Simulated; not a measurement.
# AlGa3N4: Nb on a Al site

Aim: put Nb on a Al site into a supercell of AlGa3N4, relax it, and see where its spin, its levels and any extra charge sit.

Program: an electronic-structure code. Level of theory: DFT PBE, scalar-relativistic, plane waves, PAW. These are calculated values, not measurements.

### Step 1. The system as given

It takes space group P-43m (No. 215, cubic). The conventional cell has a = 4.472 Å, b = 4.472 Å, c = 4.472 Å, α = 90.00°, β = 90.00°, γ = 90.00°. Al (site symmetry -43m) has 4 N at 1.89 Å as nearest neighbours. Around Ga (site symmetry -42m) lie 4 N at 1.95 Å. N (site symmetry 3m) has 1 Al at 1.89 Å and 3 Ga at 1.95 Å as nearest neighbours.

Structure file:

```cif
data_structure
_symmetry_space_group_name_H-M 'P-43m'
_symmetry_Int_Tables_number 215
_cell_length_a 4.4717
_cell_length_b 4.4717
_cell_length_c 4.4717
_cell_angle_alpha 90.000
_cell_angle_beta 90.000
_cell_angle_gamma 90.000
_cell_volume 89.42
loop_
_atom_site_label
_atom_site_type_symbol
_atom_site_symmetry_multiplicity
_atom_site_Wyckoff_symbol
_atom_site_fract_x
_atom_site_fract_y
_atom_site_fract_z
_atom_site_occupancy
Al1 Al 1 a 0.00000 0.00000 0.00000 1
Ga1 Ga 3 c 0.00000 0.50000 0.50000 1
N1 N 4 e 0.75571 0.24429 0.24429 1
```

The runs take a perfect supercell of 64 atoms; the defect goes to fractional position (0.000, 0.000, 0.000).

### Step 2. The perfect supercell

Contents of input.yaml:

```yaml
crystal:
  lattice:
    - [8.943371, 0.0, 0.0]
    - [0.0, 8.943371, 0.0]
    - [0.0, 0.0, 8.943371]
  atoms:
    - { symbol: Al, position: [0.0, 0.0, 0.0] }
    - { symbol: Al, position: [0.0, 0.0, 0.5] }
    - { symbol: Al, position: [0.0, 0.5, 0.0] }
    - { symbol: Al, position: [0.0, 0.5, 0.5] }
    - { symbol: Al, position: [0.5, 0.0, 0.0] }
    - { symbol: Al, position: [0.5, 0.0, 0.5] }
    - { symbol: Al, position: [0.5, 0.5, 0.0] }
    - { symbol: Al, position: [0.5, 0.5, 0.5] }
    - { symbol: Ga, position: [0.25, 0.25, 0.0] }
    - { symbol: Ga, position: [0.25, 0.25, 0.5] }
    - { symbol: Ga, position: [0.25, 0.75, 0.0] }
    - { symbol: Ga, position: [0.25, 0.75, 0.5] }
    - { symbol: Ga, position: [0.75, 0.25, 0.0] }
    - { symbol: Ga, position: [0.75, 0.25, 0.5] }
    - { symbol: Ga, position: [0.75, 0.75, 0.0] }
    - { symbol: Ga, position: [0.75, 0.75, 0.5] }
    - { symbol: Ga, position: [0.25, 0.0, 0.25] }
    - { symbol: Ga, position: [0.25, 0.0, 0.75] }
    - { symbol: Ga, position: [0.25, 0.5, 0.25] }
    - { symbol: Ga, position: [0.25, 0.5, 0.75] }
    - { symbol: Ga, position: [0.75, 0.0, 0.25] }
    - { symbol: Ga, position: [0.75, 0.0, 0.75] }
    - { symbol: Ga, position: [0.75, 0.5, 0.25] }
    - { symbol: Ga, position: [0.75, 0.5, 0.75] }
    - { symbol: Ga, position: [0.0, 0.25, 0.25] }
    - { symbol: Ga, position: [0.0, 0.25, 0.75] }
    - { symbol: Ga, position: [0.0, 0.75, 0.25] }
    - { symbol: Ga, position: [0.0, 0.75, 0.75] }
    - { symbol: Ga, position: [0.5, 0.25, 0.25] }
    - { symbol: Ga, position: [0.5, 0.25, 0.75] }
    - { symbol: Ga, position: [0.5, 0.75, 0.25] }
    - { symbol: Ga, position: [0.5, 0.75, 0.75] }
    - { symbol: "N", position: [0.377857, 0.377857, 0.122143] }
    - { symbol: "N", position: [0.377857, 0.377857, 0.622143] }
    - { symbol: "N", position: [0.377857, 0.877857, 0.122143] }
    - { symbol: "N", position: [0.377857, 0.877857, 0.622143] }
    - { symbol: "N", position: [0.877857, 0.377857, 0.122143] }
    - { symbol: "N", position: [0.877857, 0.377857, 0.622143] }
    - { symbol: "N", position: [0.877857, 0.877857, 0.122143] }
    - { symbol: "N", position: [0.877857, 0.877857, 0.622143] }
    - { symbol: "N", position: [0.377857, 0.122143, 0.377857] }
    - { symbol: "N", position: [0.377857, 0.122143, 0.877857] }
    - { symbol: "N", position: [0.377857, 0.622143, 0.377857] }
    - { symbol: "N", position: [0.377857, 0.622143, 0.877857] }
    - { symbol: "N", position: [0.877857, 0.122143, 0.377857] }
    - { symbol: "N", position: [0.877857, 0.122143, 0.877857] }
    - { symbol: "N", position: [0.877857, 0.622143, 0.377857] }
    - { symbol: "N", position: [0.877857, 0.622143, 0.877857] }
    - { symbol: "N", position: [0.122143, 0.377857, 0.377857] }
    - { symbol: "N", position: [0.122143, 0.377857, 0.877857] }
    - { symbol: "N", position: [0.122143, 0.877857, 0.377857] }
    - { symbol: "N", position: [0.122143, 0.877857, 0.877857] }
    - { symbol: "N", position: [0.622143, 0.377857, 0.377857] }
    - { symbol: "N", position: [0.622143, 0.377857, 0.877857] }
    - { symbol: "N", position: [0.622143, 0.877857, 0.377857] }
    - { symbol: "N", position: [0.622143, 0.877857, 0.877857] }
    - { symbol: "N", position: [0.122143, 0.122143, 0.122143] }
    - { symbol: "N", position: [0.122143, 0.122143, 0.622143] }
    - { symbol: "N", position: [0.122143, 0.622143, 0.122143] }
    - { symbol: "N", position: [0.122143, 0.622143, 0.622143] }
    - { symbol: "N", position: [0.622143, 0.122143, 0.122143] }
    - { symbol: "N", position: [0.622143, 0.122143, 0.622143] }
    - { symbol: "N", position: [0.622143, 0.622143, 0.122143] }
    - { symbol: "N", position: [0.622143, 0.622143, 0.622143] }
basis:
  ecutwfc: 420
  fft_grid_basis: typed
kpoints:
  mp_grid: { grid: [2, 2, 2] }
hamiltonian:
  xc: pbe
  pseudopotentials: { kind: paw }
scf:
  occupations: { method: gaussian, width: 0.05 }
output:
  forces: true
  stress: false
  eigenvalues: true
  bader: false
  write_density: true
  volumetric_format: npy
```

Run with:

```bash
dft run input.yaml --threads 8 --pin off --max-ram 16384MiB --backend cpu --events-out ev --progress --plain --runs-dir out
```

Output, shortened:

```text
Warning: RAYON_NUM_THREADS=8 ignored (pool sized by the plan → 8); use --threads N
[...]
Pseudopotentials: kind: paw
Pseudopotential: Al, paw, valence charge 3, recommended cutoff 420 eV (normal), Al.paw
Pseudopotential: Ga, paw, valence charge 13, recommended cutoff 420 eV (normal), Ga.paw
Pseudopotential: N, paw, valence charge 5, recommended cutoff 420 eV (normal), N.paw
Functional definition: PBE
[...]
Crystal: 64 atoms, lattice volume = 715.326 Å³
Basis set: ecut = 420 eV, 13949 PW (Γ), exchange–correlation on 120×120×120 points (8 copies of the dense FFT grid, shifted against one another)
Bands: 312, of which v1, the nominal top of the filled ones, is band 248 counted from 1 (247 counted from 0)
[...]
SCF iter   7: F=-107423.048951 eV  HF=-107423.048951 eV  |F-HF|=3.48e-9  |Δ(HF+E_count)|=   1.63e-7  Δρ=9.24e-7  dr2=8.01e-9  ethr=2.02e-11  ⟨swp⟩=9.8  Hψ=4410  notcnv=0
[...]
SCF converged after 7 iterations
Free energy (F): -107423.048951 eV
[...]
E sigma→0 (E₀):  -107423.048951 eV
Fermi energy:    10.156448 eV
[...]
--- Forces (eV/Å), atoms counted from 1 ---
  atom   1  Al     0.00000000     0.00000000    -0.00000000
  atom   2  Al     0.00000000     0.00000000     0.00000000
  atom   3  Al     0.00000000    -0.00000000     0.00000000
  atom   4  Al     0.00000000    -0.00000000     0.00000000
  atom   5  Al    -0.00000000     0.00000000    -0.00000000
  atom   6  Al     0.00000000     0.00000000    -0.00000000
  atom   7  Al     0.00000000    -0.00000000    -0.00000000
  atom   8  Al     0.00000000    -0.00000000     0.00000000
[...]
--- Band table (eV) ---
[...]
```

Run time: 6.6 s. Hardware: 8 threads of Arm Neoverse V2, shared host; peak memory 4.1 GiB.

### Step 3. Relaxing the defect cell


Contents of input.yaml:

```yaml
crystal:
  lattice:
    - [8.943371, 0.0, 0.0]
    - [0.0, 8.943371, 0.0]
    - [0.0, 0.0, 8.943371]
  atoms:
    - { symbol: Nb, position: [0.0009264173, 0.003631525, -0.001054261], spin: 0.5 }
    - { symbol: Al, position: [0.0, 0.0, 0.5] }
    - { symbol: Al, position: [0.0, 0.5, 0.0] }
    - { symbol: Al, position: [0.0, 0.5, 0.5] }
    - { symbol: Al, position: [0.5, 0.0, 0.0] }
    - { symbol: Al, position: [0.5, 0.0, 0.5] }
    - { symbol: Al, position: [0.5, 0.5, 0.0] }
    - { symbol: Al, position: [0.5, 0.5, 0.5] }
    - { symbol: Ga, position: [0.2509376253, 0.2509276324, 0.0016887713] }
    - { symbol: Ga, position: [0.25, 0.25, 0.5] }
    - { symbol: Ga, position: [0.2524235327, 0.7546352149, -0.0014610047] }
    - { symbol: Ga, position: [0.25, 0.75, 0.5] }
    - { symbol: Ga, position: [0.7487933255, 0.247184824, -0.0001996711] }
    - { symbol: Ga, position: [0.75, 0.25, 0.5] }
    - { symbol: Ga, position: [0.7418604672, 0.7477091939, 0.0011184723] }
    - { symbol: Ga, position: [0.75, 0.75, 0.5] }
    - { symbol: Ga, position: [0.2414144925, 0.0007395537, 0.2486470955] }
    - { symbol: Ga, position: [0.2487479645, -0.0029661481, 0.7498782885] }
    - { symbol: Ga, position: [0.25, 0.5, 0.25] }
    - { symbol: Ga, position: [0.25, 0.5, 0.75] }
    - { symbol: Ga, position: [0.7575411953, 0.0047674038, 0.24898145] }
    - { symbol: Ga, position: [0.7523711477, -0.0038146603, 0.752138119] }
    - { symbol: Ga, position: [0.75, 0.5, 0.25] }
    - { symbol: Ga, position: [0.75, 0.5, 0.75] }
    - { symbol: Ga, position: [0.0003413629, 0.2541628668, 0.2486937116] }
    - { symbol: Ga, position: [-0.0002274717, 0.2522473173, 0.7461516068] }
    - { symbol: Ga, position: [0.0024264323, 0.7462003082, 0.2544644108] }
    - { symbol: Ga, position: [0.0046880196, 0.7479734384, 0.7508656539] }
    - { symbol: Ga, position: [0.5, 0.25, 0.25] }
    - { symbol: Ga, position: [0.5, 0.25, 0.75] }
    - { symbol: Ga, position: [0.5, 0.75, 0.25] }
    - { symbol: Ga, position: [0.5, 0.75, 0.75] }
    - { symbol: "N", position: [0.377857, 0.377857, 0.122143] }
    - { symbol: "N", position: [0.377857, 0.377857, 0.622143] }
    - { symbol: "N", position: [0.377857, 0.877857, 0.122143] }
    - { symbol: "N", position: [0.377857, 0.877857, 0.622143] }
    - { symbol: "N", position: [0.877857, 0.377857, 0.122143] }
    - { symbol: "N", position: [0.877857, 0.377857, 0.622143] }
    - { symbol: "N", position: [0.8709727027, 0.8821728028, 0.1237930029], spin: 0.5 }
    - { symbol: "N", position: [0.877857, 0.877857, 0.622143] }
    - { symbol: "N", position: [0.377857, 0.122143, 0.377857] }
    - { symbol: "N", position: [0.377857, 0.122143, 0.877857] }
    - { symbol: "N", position: [0.377857, 0.622143, 0.377857] }
    - { symbol: "N", position: [0.377857, 0.622143, 0.877857] }
    - { symbol: "N", position: [0.877857, 0.122143, 0.377857] }
    - { symbol: "N", position: [0.8746671844, 0.1232189564, 0.873632545], spin: 0.5 }
    - { symbol: "N", position: [0.877857, 0.622143, 0.377857] }
    - { symbol: "N", position: [0.877857, 0.622143, 0.877857] }
    - { symbol: "N", position: [0.122143, 0.377857, 0.377857] }
    - { symbol: "N", position: [0.122143, 0.377857, 0.877857] }
    - { symbol: "N", position: [0.122143, 0.877857, 0.377857] }
    - { symbol: "N", position: [0.124144178, 0.8757642319, 0.8780040314], spin: 0.5 }
    - { symbol: "N", position: [0.622143, 0.377857, 0.377857] }
    - { symbol: "N", position: [0.622143, 0.377857, 0.877857] }
    - { symbol: "N", position: [0.622143, 0.877857, 0.377857] }
    - { symbol: "N", position: [0.622143, 0.877857, 0.877857] }
    - { symbol: "N", position: [0.1179631953, 0.1175070064, 0.1214366986], spin: 0.5 }
    - { symbol: "N", position: [0.122143, 0.122143, 0.622143] }
    - { symbol: "N", position: [0.122143, 0.622143, 0.122143] }
    - { symbol: "N", position: [0.122143, 0.622143, 0.622143] }
    - { symbol: "N", position: [0.622143, 0.122143, 0.122143] }
    - { symbol: "N", position: [0.622143, 0.122143, 0.622143] }
    - { symbol: "N", position: [0.622143, 0.622143, 0.122143] }
    - { symbol: "N", position: [0.622143, 0.622143, 0.622143] }
magnetization:
  spin_polarized: true
basis:
  ecutwfc: 420
  fft_grid_basis: typed
kpoints:
  mp_grid: { grid: [2, 2, 2] }
hamiltonian:
  xc: pbe
  pseudopotentials: { kind: paw }
scf:
  occupations: { method: gaussian, width: 0.05 }
output:
  forces: true
  stress: false
  eigenvalues: false
  bader: false
  write_density: false
  volumetric_format: npy
  populations: true
relax:
  adjacent_minimum: "off"
  max_steps: 30
  f_tol: 0.05
```

Run with:

```bash
dft run input.yaml --threads 8 --pin off --max-ram 16384MiB --backend cpu --events-out ev --progress --plain --runs-dir out
```

Output:

```text
settings of this run that can trade accuracy for cost: output.eigenvalues: false. Do not mix this run's numbers with those of runs without the same settings; the input reference describes each key
Warning: RAYON_NUM_THREADS=8 ignored (pool sized by the plan → 8); use --threads N
Engine: dft, aarch64-unknown-linux-gnu
Pseudopotentials: kind: paw
Pseudopotential: Nb, paw, valence charge 13, recommended cutoff 420 eV (normal), Nb.paw
Pseudopotential: Al, paw, valence charge 3, recommended cutoff 420 eV (normal), Al.paw
Pseudopotential: Ga, paw, valence charge 13, recommended cutoff 420 eV (normal), Ga.paw
Pseudopotential: N, paw, valence charge 5, recommended cutoff 420 eV (normal), N.paw
Functional definition: PBE
  parameter kappa = 0.804
  parameter beta = 0.06672455060314922
  exchange = pbe_x(kappa = kappa, mu = beta*pi^2/3)
  correlation = pbe_c(beta = beta)
Crystal: 64 atoms, lattice volume = 715.326 Å³
Basis set: ecut = 420 eV, 13949 PW (Γ), exchange–correlation on 120×120×120 points (8 copies of the dense FFT grid, shifted against one another)
Bands: 319, of which v1, the nominal top of the filled ones, is band 253 counted from 1 (252 counted from 0)
Symmetry: 1 space group operations
Space group: P1 (ITA 1), of the structure as read, at distance tolerance 8.9e-5 Å
Magnetic group: BNS 1.1 (UNI 1), of the structure as read, at distance tolerance 8.9e-5 Å
k-points: 8
Non-local potential: Nb, projectors of the file, l = 0: 3, l = 1: 2, l = 2: 2, l = 3: 1
Non-local potential: Al, projectors of the file, l = 0: 2, l = 1: 2, l = 2: 1
Non-local potential: Ga, projectors of the file, l = 0: 2, l = 1: 2, l = 2: 3, l = 3: 1
Non-local potential: N, projectors of the file, l = 0: 2, l = 1: 2, l = 2: 1
PAW form: soft (Blöchl's): semilocal exchange-correlation on the pseudo side does not see the compensation charge
PAW one-centre angular grid: Nb, 590 points (default); XC on 64 Gauss nodes
PAW one-centre angular grid: Al, 110 points (default); XC on 64 Gauss nodes
PAW one-centre angular grid: Ga, 590 points (default); XC on 64 Gauss nodes
PAW one-centre angular grid: N, 110 points (default); XC on 64 Gauss nodes
Initial density: superposition of atomic densities (chi_scale 0.1, normalization cell, long waves kept (reshape's long-wave potential 0.18 eV rms))
Starting moments: Σ|m| = 2.5 μB on 5 of 64 sites
Initial wavefunctions: pseudopotential atomic-orbital guess
Functional: x = pbe(κ = 0.804, μ = 0.2195149727645171), c = pbe(β = 0.06672455060314922)
SCF iter   1: F=—  HF=-111438.645450 eV  |F-HF|=—  |Δ(HF+E_count)|=         —  Δρ=5.56e-2 (↑5.48e-2 ↓5.56e-2)  dr2=8.76e1  dr2_m=3.69e-1  M=0.775 μB ∫|m|=0.865 μB  β_m=0.30  ethr=3.10e-3  ⟨swp⟩=5.9  Hψ=18491  notcnv=0  defer=163
Mixer restart at iter 1: flushing history
preconditioner: auto → Kerker (q_TF=auto, 2.575 Å⁻¹)  [metal: Δε(μ)=0.012 eV  Ē_g=16.567 eV  σ=0.050 eV  W_gap=0.13  n_scr=202 (ndim 8)  ℏωp=31.0 eV  f_vac=0.000  D(μ)=12.54/eV (n_scr^D=80)]
spin=Collinear: Kerker preconditioning applied to the charge; magnetization (m = ρ↑ − ρ↓) channel mixes plain (no charge-response kernel on spin).
SCF iter   2: F=—  HF=-111429.184037 eV  |F-HF|=—  |Δ(HF+E_count)|=    9.46e0  Δρ=3.48e-2 (↑3.32e-2 ↓3.48e-2)  dr2=3.18e1  dr2_m=2.12e-1  M=0.957 μB ∫|m|=1.030 μB  β_m=0.51  ethr=3.10e-3  ⟨swp⟩=2.0  Hψ=7300  notcnv=0  defer=940
preconditioner: auto → Resta (q_TF=auto, 2.575 Å⁻¹)  ε∞=4.6  [insulator: Δε(μ)=0.081 eV  Ē_g=16.412 eV  σ=0.050 eV  W_gap=0.69  n_scr=202 (ndim 8)  ℏωp=31.0 eV  f_vac=0.000  D(μ)=6.62/eV (n_scr^D=26)  ε∞_Penn≈4.6]
spin=Collinear: Resta preconditioning applied to the charge; magnetization (m = ρ↑ − ρ↓) channel mixes plain (no charge-response kernel on spin).
SCF iter   3: F=—  HF=-111431.417437 eV  |F-HF|=—  |Δ(HF+E_count)|=    2.23e0  Δρ=1.22e-2 (↑1.11e-2 ↓1.22e-2)  dr2=2.94e0  dr2_m=4.06e-2  M=1.266 μB ∫|m|=1.303 μB  β_m=0.73  ethr=3.10e-3  ⟨swp⟩=2.1  Hψ=8796  notcnv=0  defer=938
[... 150 lines left out ...]
    - { symbol: N, position: [0.3795301663056753, 0.12314918705323227, 0.37964857176696] }
    - { symbol: N, position: [0.37794366228111465, 0.12239014130403651, 0.8775841139393318] }
    - { symbol: N, position: [0.3779066285886939, 0.6219509529852283, 0.3780105155845563] }
    - { symbol: N, position: [0.37952922885385976, 0.6203551042456538, 0.87683011986358] }
    - { symbol: N, position: [0.8774659363182468, 0.12237916706961544, 0.37805629107604355] }
    - { symbol: N, position: [0.8679518118144267, 0.13191869127153788, 0.8680809033340127] }
    - { symbol: N, position: [0.8767262383960094, 0.6203509269725941, 0.3796271100190154] }
    - { symbol: N, position: [0.8774772901662105, 0.621935474509535, 0.877590823325092] }
    - { symbol: N, position: [0.12295855479619598, 0.37973450828355626, 0.37964067720863437] }
    - { symbol: N, position: [0.12219883124996567, 0.37812497958750063, 0.8775762390397356] }
    - { symbol: N, position: [0.12220947962133955, 0.8776570664901869, 0.3780557370597007] }
    - { symbol: N, position: [0.13173700675138258, 0.8681516810728135, 0.8680586467537036] }
    - { symbol: N, position: [0.6217644398773368, 0.3780843750628117, 0.378010682049143] }
    - { symbol: N, position: [0.6201515389018146, 0.3797191284674874, 0.8768333940341466] }
    - { symbol: N, position: [0.6201644426175069, 0.8769041335566916, 0.37963449993003945] }
    - { symbol: N, position: [0.6217321993836741, 0.8776573732013344, 0.8775918707801568] }
    - { symbol: N, position: [0.1317502393912859, 0.13197451043412883, 0.13189908722562052] }
    - { symbol: N, position: [0.12219968866713259, 0.12237007703332249, 0.6218463241965875] }
    - { symbol: N, position: [0.12220028924675357, 0.6219252959380384, 0.12230332738202615] }
    - { symbol: N, position: [0.12295508923502813, 0.6203571294140537, 0.6202844698847638] }
    - { symbol: N, position: [0.6217226391681786, 0.1223763634269803, 0.12232143614703098] }
    - { symbol: N, position: [0.6201571300834137, 0.12314780619556862, 0.62027361567695] }
    - { symbol: N, position: [0.6201670112522705, 0.6203671142832701, 0.12305563715486162] }
    - { symbol: N, position: [0.6217725782948762, 0.6219439088134981, 0.6218748502423274] }
--- Löwdin populations: 64 sites ---
  site symbol       q [e]    m [muB]
     0     Nb     12.0637     1.4689
     1     Al      1.8872     0.0009
     2     Al      1.8872     0.0009
     3     Al      1.8847     0.0030
     4     Al      1.8872     0.0009
     5     Al      1.8847     0.0030
     6     Al      1.8847     0.0030
     7     Al      1.8838     0.0002
     8     Ga     12.2730     0.0168
     9     Ga     12.2514     0.0015
    10     Ga     12.2729     0.0168
    11     Ga     12.2515     0.0015
    12     Ga     12.2729     0.0168
    13     Ga     12.2515     0.0015
    14     Ga     12.2729     0.0168
    15     Ga     12.2515     0.0015
    16     Ga     12.2729     0.0168
    17     Ga     12.2730     0.0168
    18     Ga     12.2514     0.0015
    19     Ga     12.2515     0.0015
    20     Ga     12.2729     0.0169
    21     Ga     12.2729     0.0168
    22     Ga     12.2515     0.0015
    23     Ga     12.2515     0.0015
    24     Ga     12.2729     0.0168
    25     Ga     12.2730     0.0168
    26     Ga     12.2729     0.0169
    27     Ga     12.2729     0.0168
    28     Ga     12.2514     0.0015
    29     Ga     12.2515     0.0015
    30     Ga     12.2515     0.0015
    31     Ga     12.2515     0.0015
    32      N      5.8007     0.0038
    33      N      5.7990    -0.0001
    34      N      5.7986     0.0016
    35      N      5.8007     0.0038
    36      N      5.7986     0.0016
    37      N      5.8007     0.0038
    38      N      5.6812    -0.0097
    39      N      5.7986     0.0016
    40      N      5.8007     0.0038
    41      N      5.7986     0.0016
    42      N      5.7990    -0.0001
    43      N      5.8007     0.0038
    44      N      5.7986     0.0016
    45      N      5.6812    -0.0098
    46      N      5.8007     0.0038
    47      N      5.7986     0.0016
    48      N      5.8007     0.0038
    49      N      5.7986     0.0016
    50      N      5.7986     0.0016
    51      N      5.6812    -0.0098
    52      N      5.7990    -0.0001
    53      N      5.8007     0.0038
    54      N      5.8007     0.0038
    55      N      5.7986     0.0016
    56      N      5.6812    -0.0098
    57      N      5.7986     0.0016
    58      N      5.7986     0.0016
    59      N      5.8008     0.0038
    60      N      5.7986     0.0016
    61      N      5.8007     0.0038
    62      N      5.8007     0.0038
    63      N      5.7990    -0.0001
  spilling = 0.002631 (of n_electrons = 506.000000)
settings of this run that can trade accuracy for cost: output.eigenvalues: false. Do not mix this run's numbers with those of runs without the same settings; the input reference describes each key
```

Wall time 3.2 min (8 threads of Arm Neoverse V2, shared host); peak memory 8.8 GiB.

```
step  energy from step 1 (eV)  largest force component (eV/Å)
   1                    0.000                           3.435
   2                   -1.214                           1.449
   3                   -1.454                           0.118
   4                   -1.462                           0.010
```

(Part 1 of 3 ends here.)
